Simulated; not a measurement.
# EuCuSF (P4/nmm): the equilibrium volume, part 2 of 3

At what volume is EuCuSF (P4/nmm) free of pressure?

DFT PBEsol+U (U_eff = 6 eV on Eu 4f, 7 eV on Cu 3d), scalar-relativistic, plane waves, PAW. The steps go on from the part before.

### Step 3. Relaxing cell and atoms (PBEsol+U, 6×6×4 mesh)

Contents of input.yaml:

```yaml
crystal:
  lattice:
    - [3.96211929, 0.0, 0.0]
    - [0.0, 3.96211929, 0.0]
    - [0.0, 0.0, 8.67071028]
  atoms:
    - { symbol: Eu, position: [0.5, 0.0, 0.1708], spin: 7.35 }
    - { symbol: Eu, position: [0.0, 0.5, 0.8292], spin: 7.35 }
    - { symbol: Cu, position: [0.5, 0.5, 0.0], spin: 0.12 }
    - { symbol: Cu, position: [0.0, 0.0, 0.0], spin: 0.12 }
    - { symbol: S, position: [0.5, 0.0, 0.6646] }
    - { symbol: S, position: [0.0, 0.5, 0.3354] }
    - { symbol: F, position: [0.5, 0.5, 0.5] }
    - { symbol: F, position: [0.0, 0.0, 0.5] }
basis:
  ecutwfc: 420
kpoints:
  mp_grid: { grid: [6, 6, 4] }
hamiltonian:
  xc: pbesol
  hubbard:
    sites:
      - { species: Eu, l: f, u_eff: 6.0 }
      - { species: Cu, l: d, u_eff: 7.0 }
scf:
  occupations: { method: gaussian, width: 0.1 }
output:
  forces: true
  stress: true
  eigenvalues: true
  populations: true
  hubbard: { sites: [{ species: Eu, l: f }] }
magnetization:
  spin_polarized: true
relax:
  adjacent_minimum: "off"
  f_tol: 0.05
  max_steps: 80
  cell: { stress_tol: 0.5 }
```

Launch:

```
$ dft run input.yaml --threads 8 --pin off --max-ram 14336MiB --backend cpu --events-out ev --progress --plain --runs-dir out
```

The program printed:

```text
Warning: RAYON_NUM_THREADS=8 ignored (pool sized by the plan → 8); use --threads N
Eu: projections on atomic orbitals take those of the free atom [Kr 4d10] 4f7 5s2 5p6 5d0 6s2, of charge +0.00 (hamiltonian.pseudopotentials.projection_atoms); the dataset's partial waves leave at most 1.0e-3 of an orbital's norm unspanned inside its sphere
Cu: projections on atomic orbitals take those of the free atom [Ne] 3s2 3p6 3d10 4s1, of charge +0.00 (hamiltonian.pseudopotentials.projection_atoms); the dataset's partial waves leave at most 2.0e-6 of an orbital's norm unspanned inside its sphere
S: projections on atomic orbitals take those of the free atom [Ne] 3s2 3p4, of charge +0.00 (hamiltonian.pseudopotentials.projection_atoms); the dataset's partial waves leave at most 1.6e-7 of an orbital's norm unspanned inside its sphere
F: projections on atomic orbitals take those of the free atom [He] 2s2 2p5, of charge +0.00 (hamiltonian.pseudopotentials.projection_atoms); the dataset's partial waves leave at most 1.6e-8 of an orbital's norm unspanned inside its sphere
[... 9 set-up lines as earlier in the session ...]
Crystal: 8 atoms, lattice volume = 136.116 Å³
Basis set: ecut = 420 eV, 2677 PW (Γ), exchange–correlation on 54×54×120 points (8 copies of the dense FFT grid, shifted against one another)
Bands: 68, of which v1, the nominal top of the filled ones, is band 49 counted from 1 (48 counted from 0)
[... 2 set-up lines as earlier in the session ...]
Magnetic group: BNS 129.411 (UNI 1071), of the structure as read, at distance tolerance 5.1e-5 Å
k-points: 30 of 144
[... 14 set-up lines as earlier in the session ...]
Starting moments: Σ|m| = 14.94 μB on 4 of 8 sites
[... 2 set-up lines as earlier in the session ...]
SCF iter   1: F=—  HF=-34081.421460 eV  |F-HF|=—  |Δ(HF+E_count)|=         —  Δρ=3.80e-1 (↑3.80e-1 ↓3.26e-1)  dr2=2.69e3  dr2_m=3.30e1  M=14.421 μB ∫|m|=14.512 μB  β_m=0.30  ethr=3.10e-3  ⟨swp⟩=11.3  Hψ=22041  notcnv=0  defer=14
preconditioner: auto → Kerker (q_TF=auto, 2.583 Å⁻¹)  [metal: Δε(μ)=0.082 eV  Ē_g=15.711 eV  σ=0.100 eV  W_gap=0.40  n_scr=38 (ndim 8)  ℏωp=28.1 eV  f_vac=0.000  D(μ)=2.87/eV (n_scr^D=16)]
spin=Collinear: Kerker preconditioning applied to the charge; magnetization (m = ρ↑ − ρ↓) channel mixes plain (no charge-response kernel on spin).
SCF iter   2: F=—  HF=-33922.413584 eV  |F-HF|=—  |Δ(HF+E_count)|=    1.59e2  Δρ=1.77e-1 (↑1.33e-1 ↓1.77e-1)  dr2=5.00e2  dr2_m=2.02e1  M=13.816 μB ∫|m|=14.163 μB  β_m=0.30  ethr=3.10e-3  ⟨swp⟩=8.8  Hψ=20246  notcnv=0  defer=397
SCF iter   3: F=—  HF=-33893.772869 eV  |F-HF|=—  |Δ(HF+E_count)|=    2.86e1  Δρ=1.51e-1 (↑1.51e-1 ↓1.25e-1)  dr2=2.24e2  dr2_m=1.80e1  M=14.249 μB ∫|m|=14.411 μB  β_m=0.30  ethr=3.10e-3  ⟨swp⟩=6.7  Hψ=11544  notcnv=0  defer=380
SCF iter   4: F=—  HF=-33874.889318 eV  |F-HF|=—  |Δ(HF+E_count)|=    1.89e1  Δρ=1.08e-1 (↑1.08e-1 ↓9.72e-2)  dr2=6.12e1  dr2_m=8.66e0  M=14.168 μB ∫|m|=14.365 μB  β_m=0.30  ethr=3.10e-3  ⟨swp⟩=8.2  Hψ=15454  notcnv=0  defer=441
SCF iter   5: F=—  HF=-33871.741176 eV  |F-HF|=—  |Δ(HF+E_count)|=    3.15e0  Δρ=7.65e-2 (↑7.65e-2 ↓6.63e-2)  dr2=1.33e1  dr2_m=4.25e0  M=14.256 μB ∫|m|=14.396 μB  β_m=1.00  ethr=3.10e-3  ⟨swp⟩=6.5  Hψ=10463  notcnv=0  defer=386
SCF iter   6: F=—  HF=-33870.245714 eV  |F-HF|=—  |Δ(HF+E_count)|=    1.50e0  Δρ=6.57e-2 (↑6.57e-2 ↓6.54e-2)  dr2=4.88e1  dr2_m=9.15e-3  M=14.308 μB ∫|m|=14.481 μB  β_m=0.30  ethr=3.10e-3  ⟨swp⟩=7.9  Hψ=12978  notcnv=1  defer=413
SCF iter   7: F=—  HF=-33867.178542 eV  |F-HF|=—  |Δ(HF+E_count)|=    3.07e0  Δρ=1.82e-2 (↑1.76e-2 ↓1.82e-2)  dr2=1.65e0  dr2_m=1.38e-2  M=14.488 μB ∫|m|=14.654 μB  β_m=1.00  ethr=3.10e-3  ⟨swp⟩=6.0  Hψ=9565  notcnv=0  defer=383
SCF iter   8: F=—  HF=-33867.262885 eV  |F-HF|=—  |Δ(HF+E_count)|=   8.43e-2  Δρ=1.42e-2 (↑1.26e-2 ↓1.42e-2)  dr2=3.05e0  dr2_m=4.15e-3  M=14.338 μB ∫|m|=14.488 μB  β_m=0.30  ethr=1.68e-3  ⟨swp⟩=4.1  Hψ=6190  notcnv=0  defer=386
SCF iter   9: F=—  HF=-33867.410806 eV  |F-HF|=—  |Δ(HF+E_count)|=   1.48e-1  Δρ=1.72e-2 (↑1.54e-2 ↓1.72e-2)  dr2=4.30e0  dr2_m=1.10e-2  M=14.205 μB ∫|m|=14.490 μB  β_m=0.30  ethr=1.68e-3  ⟨swp⟩=6.2  Hψ=7228  notcnv=0  defer=412
SCF iter  10: F=—  HF=-33867.334139 eV  |F-HF|=—  |Δ(HF+E_count)|=   7.67e-2  Δρ=8.33e-3 (↑8.33e-3 ↓8.11e-3)  dr2=6.45e-1  dr2_m=3.60e-3  M=14.443 μB ∫|m|=14.592 μB  β_m=0.30  ethr=1.68e-3  ⟨swp⟩=5.0  Hψ=6601  notcnv=0  defer=387
SCF iter  11: F=—  HF=-33867.468581 eV  |F-HF|=—  |Δ(HF+E_count)|=   1.34e-1  Δρ=1.09e-2 (↑9.61e-3 ↓1.09e-2)  dr2=2.01e0  dr2_m=2.88e-3  M=14.344 μB ∫|m|=14.493 μB  β_m=0.30  ethr=6.58e-4  ⟨swp⟩=3.3  Hψ=6346  notcnv=0  defer=381
SCF iter  12: F=—  HF=-33867.378884 eV  |F-HF|=—  |Δ(HF+E_count)|=   8.97e-2  Δρ=2.06e-3 (↑2.06e-3 ↓1.96e-3)  dr2=6.63e-2  dr2_m=1.61e-3  M=14.499 μB ∫|m|=14.651 μB  β_m=1.00  ethr=6.58e-4  ⟨swp⟩=4.5  Hψ=5493  notcnv=0  defer=381
SCF iter  13: F=—  HF=-33867.383325 eV  |F-HF|=—  |Δ(HF+E_count)|=   4.44e-3  Δρ=2.20e-3 (↑2.14e-3 ↓2.20e-3)  dr2=1.94e-2  dr2_m=7.21e-4  M=14.580 μB ∫|m|=14.706 μB  β_m=0.30  ethr=6.76e-5  ⟨swp⟩=2.3  Hψ=5933  notcnv=0  defer=380
SCF iter  14: F=—  HF=-33867.391792 eV  |F-HF|=—  |Δ(HF+E_count)|=   8.47e-3  Δρ=1.05e-3 (↑1.05e-3 ↓9.16e-4)  dr2=1.52e-3  dr2_m=8.63e-4  M=14.624 μB ∫|m|=14.739 μB  β_m=1.00  ethr=1.98e-5  ⟨swp⟩=2.5  Hψ=6108  notcnv=0  defer=379
SCF iter  15: F=—  HF=-33867.395908 eV  |F-HF|=—  |Δ(HF+E_count)|=   4.12e-3  Δρ=9.91e-4 (↑9.91e-4 ↓7.82e-4)  dr2=5.96e-4  dr2_m=8.70e-4  M=14.710 μB ∫|m|=14.799 μB  β_m=0.30  ethr=1.55e-6  ⟨swp⟩=2.0  Hψ=7138  notcnv=0  defer=379
Mixer restart at iter 15: flushing history
spin-set hold released at iteration 15 (site moments' squared step at or under half its running peak, from the soft ceiling on): the magnetisation degrees of freedom join the quasi-Newton model from the next iteration; the mixer history was flushed
SCF iter  16: F=—  HF=-33867.397432 eV  |F-HF|=—  |Δ(HF+E_count)|=   1.52e-3  Δρ=1.01e-3 (↑9.39e-4 ↓1.01e-3)  dr2=2.71e-4  dr2_m=1.13e-3  M=14.745 μB ∫|m|=14.825 μB  β_m=0.65  ethr=6.08e-7  ⟨swp⟩=2.3  Hψ=6116  notcnv=0  defer=379
SCF iter  17: F=—  HF=-33867.401032 eV  |F-HF|=—  |Δ(HF+E_count)|=   3.60e-3  Δρ=1.75e-3 (↑1.75e-3 ↓9.11e-4)  dr2=2.13e-3  dr2_m=1.98e-3  M=14.887 μB ∫|m|=14.935 μB  β_m=0.78  ethr=2.76e-7  ⟨swp⟩=2.9  Hψ=7758  notcnv=0  defer=381
SCF iter  18: F=—  HF=-33867.402838 eV  |F-HF|=—  |Δ(HF+E_count)|=   1.81e-3  Δρ=1.66e-3 (↑1.30e-3 ↓1.66e-3)  dr2=1.12e-3  dr2_m=2.65e-3  M=15.023 μB ∫|m|=15.050 μB  β_m=0.89  ethr=2.76e-7  ⟨swp⟩=2.1  Hψ=7203  notcnv=0  defer=379
SCF iter  19: F=—  HF=-33867.405467 eV  |F-HF|=—  |Δ(HF+E_count)|=   2.63e-3  Δρ=1.76e-3 (↑1.27e-3 ↓1.76e-3)  dr2=1.06e-3  dr2_m=2.66e-3  M=15.152 μB ∫|m|=15.169 μB  β_m=0.94  ethr=2.76e-7  ⟨swp⟩=2.6  Hψ=6669  notcnv=0  defer=379
SCF iter  20: F=—  HF=-33867.408126 eV  |F-HF|=—  |Δ(HF+E_count)|=   2.66e-3  Δρ=1.77e-3 (↑1.28e-3 ↓1.77e-3)  dr2=3.85e-3  dr2_m=2.61e-3  M=15.280 μB ∫|m|=15.293 μB  β_m=0.17  ethr=2.76e-7  ⟨swp⟩=2.2  Hψ=6819  notcnv=0  defer=379
SCF iter  21: F=—  HF=-33867.409789 eV  |F-HF|=—  |Δ(HF+E_count)|=   1.66e-3  Δρ=1.14e-3 (↑1.00e-3 ↓1.14e-3)  dr2=1.99e-4  dr2_m=1.40e-3  M=15.365 μB ∫|m|=15.375 μB  β_m=0.13  ethr=2.76e-7  ⟨swp⟩=2.5  Hψ=6843  notcnv=0  defer=379
SCF iter  22: F=—  HF=-33867.411463 eV  |F-HF|=—  |Δ(HF+E_count)|=   1.67e-3  Δρ=7.75e-4 (↑6.93e-4 ↓7.75e-4)  dr2=1.69e-4  dr2_m=6.17e-4  M=15.461 μB ∫|m|=15.470 μB  β_m=0.78  ethr=2.03e-7  ⟨swp⟩=2.5  Hψ=6762  notcnv=0  defer=379
SCF iter  23: F=—  HF=-33867.412144 eV  |F-HF|=—  |Δ(HF+E_count)|=   6.82e-4  Δρ=1.09e-3 (↑1.09e-3 ↓2.42e-4)  dr2=6.59e-4  dr2_m=4.99e-4  M=15.769 μB ∫|m|=15.779 μB  β_m=0.89  ethr=1.73e-7  ⟨swp⟩=3.5  Hψ=8793  notcnv=0  defer=379
SCF iter  24: F=—  HF=-33867.412207 eV  |F-HF|=—  |Δ(HF+E_count)|=   6.29e-5  Δρ=7.73e-4 (↑7.73e-4 ↓3.31e-4)  dr2=4.09e-4  dr2_m=2.53e-4  M=15.517 μB ∫|m|=15.525 μB  β_m=0.73  ethr=1.73e-7  ⟨swp⟩=3.4  Hψ=7968  notcnv=0  defer=379
SCF iter  25: F=—  HF=-33867.412592 eV  |F-HF|=—  |Δ(HF+E_count)|=   3.84e-4  Δρ=3.40e-4 (↑3.40e-4 ↓1.47e-4)  dr2=7.39e-5  dr2_m=4.85e-5  M=15.589 μB ∫|m|=15.597 μB  β_m=0.87  ethr=1.73e-7  ⟨swp⟩=2.4  Hψ=6473  notcnv=0  defer=379
SCF iter  26: F=—  HF=-33867.412712 eV  |F-HF|=—  |Δ(HF+E_count)|=   1.21e-4  Δρ=1.61e-4 (↑1.61e-4 ↓7.57e-5)  dr2=3.29e-5  dr2_m=1.10e-5  M=15.652 μB ∫|m|=15.660 μB  β_m=0.64  ethr=7.54e-8  ⟨swp⟩=2.5  Hψ=6407  notcnv=0  defer=379
SCF iter  27: F=—  HF=-33867.412709 eV  |F-HF|=—  |Δ(HF+E_count)|=   2.92e-6  Δρ=6.91e-5 (↑6.91e-5 ↓6.02e-5)  dr2=4.65e-6  dr2_m=3.69e-6  M=15.650 μB ∫|m|=15.658 μB  β_m=0.80  ethr=3.35e-8  ⟨swp⟩=2.3  Hψ=5869  notcnv=0  defer=379
SCF iter  28: F=—  HF=-33867.412719 eV  |F-HF|=—  |Δ(HF+E_count)|=   9.17e-6  Δρ=4.95e-5 (↑4.95e-5 ↓3.10e-5)  dr2=4.23e-6  dr2_m=1.27e-6  M=15.658 μB ∫|m|=15.666 μB  β_m=0.85  ethr=4.74e-9  ⟨swp⟩=2.6  Hψ=6561  notcnv=0  defer=380
SCF iter  29: F=—  HF=-33867.412722 eV  |F-HF|=—  |Δ(HF+E_count)|=   3.11e-6  Δρ=3.30e-5 (↑3.30e-5 ↓2.66e-5)  dr2=6.17e-7  dr2_m=9.00e-7  M=15.662 μB ∫|m|=15.671 μB  β_m=0.93  ethr=4.32e-9  ⟨swp⟩=2.0  Hψ=6099  notcnv=0  defer=379
SCF iter  30: F=—  HF=-33867.412726 eV  |F-HF|=—  |Δ(HF+E_count)|=   4.33e-6  Δρ=1.55e-5 (↑1.17e-5 ↓1.55e-5)  dr2=3.93e-7  dr2_m=1.02e-7  M=15.674 μB ∫|m|=15.683 μB  β_m=0.92  ethr=6.30e-10  ⟨swp⟩=3.3  Hψ=8705  notcnv=0  defer=379
SCF iter  31: F=—  HF=-33867.412727 eV  |F-HF|=—  |Δ(HF+E_count)|=   5.08e-7  Δρ=1.43e-5 (↑1.40e-5 ↓1.43e-5)  dr2=7.08e-7  dr2_m=2.32e-8  M=15.679 μB ∫|m|=15.688 μB  β_m=0.73  ethr=4.01e-10  ⟨swp⟩=3.0  Hψ=7755  notcnv=0  defer=380
SCF iter  32: F=—  HF=-33867.412726 eV  |F-HF|=—  |Δ(HF+E_count)|=   1.14e-7  Δρ=5.48e-6 (↑5.38e-6 ↓5.48e-6)  dr2=1.18e-7  dr2_m=5.99e-9  M=15.679 μB ∫|m|=15.687 μB  β_m=0.79  ethr=4.01e-10  ⟨swp⟩=2.6  Hψ=6539  notcnv=0  defer=379
iter 33 did not close the SCF: its close was put off until two iterations running show no level that it waits for move by more than its bar (scf_convergence_deferred on its scf_iter line)
SCF iter  33: F=-33867.412726 eV  HF=-33867.412726 eV  |F-HF|=7.13e-10  |Δ(HF+E_count)|=   4.15e-9  Δρ=7.70e-7 (↑7.70e-7 ↓7.01e-7)  dr2=2.81e-9  dr2_m=1.49e-10  M=15.680 μB ∫|m|=15.688 μB  β_m=0.89  ethr=1.02e-10  ⟨swp⟩=15.2  Hψ=25836  notcnv=0
iter 34 did not close the SCF: its close was put off until two iterations running show no level that it waits for move by more than its bar (scf_convergence_deferred on its scf_iter line)
SCF iter  34: F=-33867.412726 eV  HF=-33867.412726 eV  |F-HF|=1.43e-9  |Δ(HF+E_count)|=   1.43e-9  Δρ=5.07e-7 (↑4.15e-7 ↓5.07e-7)  dr2=1.95e-9  dr2_m=1.09e-11  M=15.680 μB ∫|m|=15.688 μB  β_m=0.88  ethr=2.86e-12  ⟨swp⟩=1.9  Hψ=11872  notcnv=0
SCF iter  35: F=-33867.412726 eV  HF=-33867.412726 eV  |F-HF|=6.55e-10  |Δ(HF+E_count)|=  1.89e-10  Δρ=2.66e-7 (↑2.66e-7 ↓2.45e-7)  dr2=7.91e-10  dr2_m=2.82e-11  M=15.680 μB ∫|m|=15.688 μB  ethr=1.99e-12  ⟨swp⟩=1.5  Hψ=9151  notcnv=0
SCF 1 converged in 35 iterations: F = -33867.412726 eV  dr2 = 7.91e-10
relax step   1: F+E_penalty+E_count = -33867.41272642 eV  Δ(F+E_penalty+E_count) = +0.000e0 eV  max|allowed force component| = 7.958e0 eV/Å  Δτ_max = 0.0000 Å  P = +14.718 GPa  Ω = 136.116 Å³  (35 SCF iters, dr2 threshold 1.00e-7 eV, accepted)
[... from here on, the SCF cycles and remarks between the steps are left out, and one step in 2 is shown ...]
relax step   2: F+E_penalty+E_count = -33870.74517062 eV  Δ(F+E_penalty+E_count) = -3.332e0 eV  max|allowed force component| = 6.296e0 eV/Å  Δτ_max = 0.1949 Å  P = +6.784 GPa  Ω = 139.082 Å³  energy of the carried Pulay correction = -4.905e-3 eV  (16 SCF iters, dr2 threshold 8.00e-7 eV, accepted)
relax step   4: F+E_penalty+E_count = -33876.25284843 eV  Δ(F+E_penalty+E_count) = -2.548e0 eV  max|allowed force component| = 4.179e0 eV/Å  Δτ_max = 0.1949 Å  P = -0.342 GPa  Ω = 138.436 Å³  energy of the carried Pulay correction = -3.845e-3 eV  (15 SCF iters, dr2 threshold 8.00e-7 eV, accepted)
relax step   6: F+E_penalty+E_count = -33881.36960207 eV  Δ(F+E_penalty+E_count) = -2.647e0 eV  max|allowed force component| = 3.363e0 eV/Å  Δτ_max = 0.1935 Å  P = -2.875 GPa  Ω = 134.329 Å³  energy of the carried Pulay correction = +3.008e-3 eV  (10 SCF iters, dr2 threshold 8.00e-7 eV, accepted)
relax step   8: F+E_penalty+E_count = -33885.13943585 eV  Δ(F+E_penalty+E_count) = -1.572e0 eV  max|allowed force component| = 2.594e0 eV/Å  Δτ_max = 0.1952 Å  P = -2.050 GPa  Ω = 129.703 Å³  energy of the carried Pulay correction = +1.098e-2 eV  (9 SCF iters, dr2 threshold 8.00e-7 eV, accepted)
relax step  10: F+E_penalty+E_count = -33886.44617280 eV  Δ(F+E_penalty+E_count) = -3.666e-1 eV  max|allowed force component| = 2.476e-2 eV/Å  Δτ_max = 0.2000 Å  P = +1.363 GPa  Ω = 128.391 Å³  energy of the carried Pulay correction = +1.329e-2 eV  (9 SCF iters, dr2 threshold 8.00e-7 eV, accepted)
relax step  12: F+E_penalty+E_count = -33886.46919325 eV  Δ(F+E_penalty+E_count) = -9.437e-3 eV  max|allowed force component| = 3.466e-2 eV/Å  Δτ_max = 0.0096 Å  P = -0.134 GPa  Ω = 131.237 Å³  energy of the carried Pulay correction = +8.306e-3 eV  (8 SCF iters, dr2 threshold 8.00e-7 eV, accepted)
relax step  13: F+E_penalty+E_count = -33886.46193651 eV  Δ(F+E_penalty+E_count) = +7.257e-3 eV  max|allowed force component| = 3.480e-2 eV/Å  Δτ_max = 0.0000 Å  P = -0.202 GPa  Ω = 131.237 Å³  stress off target by 3.10e-1 GPa  SCF on the basis re-selected at this cell (its energy is not comparable with the rows above)  (6 SCF iters)
[... 1 line left out ...]
SCF converged after 6 iterations
Magnetization: 14.0000 μB (56.0000 up, 42.0000 down)
Absolute magnetization: 14.1923 μB (∫|ρ↑−ρ↓|, with the PAW one-centre terms)
Spin contamination: 0.0138 ħ² per cell (⟨S²⟩ above its minimum at these occupations)
Per-site moments (μB) at R_I (Å): [(6.715200881070783, 1.012393016713417), (6.715200881070783, 1.0123930167134172), (-0.003119274938733121, 0.9965850781822598), (-0.0031192749387328076, 0.9965850781822598), (-0.021111221200756376, 0.9965850781822598), (-0.021111221200755557, 0.9965850781822602), (-0.009439466010184368, 1.012393016713417), (-0.009439466010184324, 1.012393016713417)]
Free energy (F): -33886.461937 eV
Harris-Foulkes:  -33886.461937 eV  (|F-HF|=5.82e-11)
Internal energy: -33886.461937 eV  (E = F + TS)
E sigma→0 (E₀):  -33886.461937 eV
Fermi energy:    11.917677 eV
--- Per-component energies (eV) ---
  E_band       = -867.226127
  E_kinetic    = 1934.259281
  E_local      = -16128.574754  (includes V_loc(G=0)·N_el)
  E_nonlocal   = 1988.996937
  E_hartree    = 7004.818890
  E_xc         = -877.692187
  E_vxc        = -1011.075379  (∫ρ·V_xc dr)
  E_hubbard    = 1.075559  (on-site DFT+U / exact-exchange correction)
  E_vhub       = -109.007409  (the Hubbard potential's part of the band-sum identity)
  E_paw        = -17419.793344  (= ΣΔE_a)
  E_vpaw       = -1551.459969  (= ΣTr[D̂ρ^β])
  E_aug_tail   = 0.004660  (compensation charges beyond the density's cutoff)
  E_ewald      = -10391.351828
  E_core_change = 1.794850  (= ΣΔE_core)
  E_smearing   = -0.000000  (= −TS)
  E_closure    = -0.000000  (closes the sum)
  Σ components = -33886.461937   (vs F -33886.461937, Δ=0.00e0)
--- Forces (eV/Å), atoms counted from 1 ---
  atom   1  Eu     0.00000000     0.00000000    -0.02458093
  atom   2  Eu     0.00000000     0.00000000     0.02458093
  atom   3  Cu    -0.00000000     0.00000000     0.00000000
  atom   4  Cu    -0.00000000     0.00000000     0.00000000
  atom   5  S      0.00000000     0.00000000    -0.03480484
  atom   6  S      0.00000000     0.00000000     0.03480484
  atom   7  F      0.00000000     0.00000000    -0.00000000
  atom   8  F      0.00000000     0.00000000     0.00000000
  max |Σ_I F_I| component: 6.94e-18 eV/Å
--- Stress (GPa, compression-positive) ---
       -0.310412       0.000000       0.000000
        0.000000      -0.310412       0.000000
        0.000000       0.000000       0.015281
  P = ⅓ Tr σ = -0.2018 GPa (-2.018 kbar)
--- Band table (eV; the first three rows and the last of 60) ---
[... 4 lines left out ...]
Occupation matrices written to <dir>
--- Relaxed structure (12 steps of the walk, 12 accepted, 1 SCFs on fresh bases) ---
  F+E_penalty+E_count = -33886.46193651 eV   max|allowed force component| = 3.480e-2 eV/Å   (the final SCF, on the basis selected at the relaxed cell)
  cell:  # Å, volume = 131.2368 Å³
    - [3.9030509969000793, 0.0, 0.0]
    - [0.0, 3.9030509969000793, 0.0]
    - [0.0, 0.0, 8.614840242567192]
  atoms:
    - { symbol: Eu, position: [0.5000000000000001, -1.5199267328620756e-34, 0.32723874431824534] }
    - { symbol: Eu, position: [-7.913951004387053e-35, 0.5000000000000001, 0.672761255681755] }
    - { symbol: Cu, position: [0.5000000000000001, 0.5000000000000001, -1.4489797508940191e-35] }
    - { symbol: Cu, position: [3.325618753399785e-34, 3.84215909196671e-35, -4.0692904381394913e-35] }
    - { symbol: S, position: [0.5000000000000001, 5.245767455747257e-35, 0.8346772106568436] }
    - { symbol: S, position: [3.1629176697605433e-34, 0.5000000000000001, 0.1653227893431566] }
    - { symbol: F, position: [0.5000000000000001, 0.5000000000000001, 0.5000000000000001] }
    - { symbol: F, position: [-3.282228830930348e-34, 9.240903838471596e-35, 0.5000000000000001] }
--- Löwdin populations: 8 sites ---
  site symbol       q [e]    m [muB]
     0     Eu     16.5650     7.0353
     1     Eu     16.5650     7.0353
     2     Cu     18.4401    -0.0017
     3     Cu     18.4401    -0.0017
     4      S      6.4681    -0.0284
     5      S      6.4681    -0.0284
     6      F      7.3516    -0.0118
     7      F      7.3516    -0.0118
  spilling = 0.003576 (of n_electrons = 98.000000)
--- Occupation matrices: 2 shells (run DFT+U table (all-electron-ortho-atomic); ε = 3.44e-4) ---
  Eu0 f_4F: site group C4v (4mm)
  Eu0 f_4F up     Tr n = 6.9758  λ = 0.992 0.997 0.997 0.997 0.998 0.998 0.998  [z(x2-y2) 1.00 B1(1.00) | 3× z3 0.33 E(0.67) | 2× xz2 0.31 E(1.00) | xyz 1.00 B2(1.00)]
  Eu0 f_4F dn     Tr n = 0.0205  λ = 0.002 0.002 0.002 0.003 0.003 0.004 0.005  [2× xz2 0.26 E(1.00) | 3× z3 0.33 E(0.67) | xyz 1.00 B2(1.00) | z(x2-y2) 1.00 B1(1.00)]
  Eu1 f_4F: site group C4v (4mm)
  Eu1 f_4F up     Tr n = 6.9758  λ = 0.992 0.997 0.997 0.997 0.998 0.998 0.998  [z(x2-y2) 1.00 B1(1.00) | 3× z3 0.33 E(0.67) | 2× xz2 0.31 E(1.00) | xyz 1.00 B2(1.00)]
  Eu1 f_4F dn     Tr n = 0.0205  λ = 0.002 0.002 0.002 0.003 0.003 0.004 0.005  [2× xz2 0.26 E(1.00) | 3× z3 0.33 E(0.67) | xyz 1.00 B2(1.00) | z(x2-y2) 1.00 B1(1.00)]
  Tr n, λ and their labels are of the run-group-symmetrised matrices; stabiliser: 16 of 32 elements of G0×{1,Θ} (closed), max defect 2.7e-15 at τ = 7.3e-5
```

Run time: 74 s. Hardware: 8 threads of Intel Xeon 6975P-C (Granite Rapids), shared host; peak memory 1.3 GiB.

The steps of the relaxation:

| step | energy from step 1 (meV/atom) | largest force component (eV/Å) | pressure (GPa) | volume (Å³/atom) |
| --- | --- | --- | --- | --- |
| 1 | 0.0 | 7.958 | 14.72 | 17.015 |
| 2 | -416.6 | 6.296 | 6.78 | 17.385 |
| 3 | -786.5 | 5.062 | 1.96 | 17.456 |
| 4 | -1105.0 | 4.179 | -0.34 | 17.304 |
| 5 | -1413.7 | 3.719 | -1.78 | 17.075 |
| 6 | -1744.6 | 3.363 | -2.87 | 16.791 |
| 7 | -2019.4 | 3.229 | -3.09 | 16.508 |
| 8 | -2215.8 | 2.594 | -2.05 | 16.213 |
| 9 | -2333.4 | 1.513 | -0.27 | 15.998 |
| 10 | -2379.2 | 0.025 | 1.36 | 16.049 |
| 11 | -2380.9 | 0.076 | -0.99 | 16.604 |
| 12 | -2382.1 | 0.035 | -0.13 | 16.405 |
| 13 | -2381.2 | 0.035 | -0.20 | 16.405 |

Step 1 is the start. Step 13 repeats the geometry before it on a plane-wave basis chosen anew for the final cell, which shifts the energy by +0.9 meV/atom.

In short: volume 16.405 Å³/atom, pressure -0.20 GPa, gap on the mesh 1.84 eV, spin moments in the atoms' spheres Eu 6.72 μB.

(Continued in part 3 of 3.)
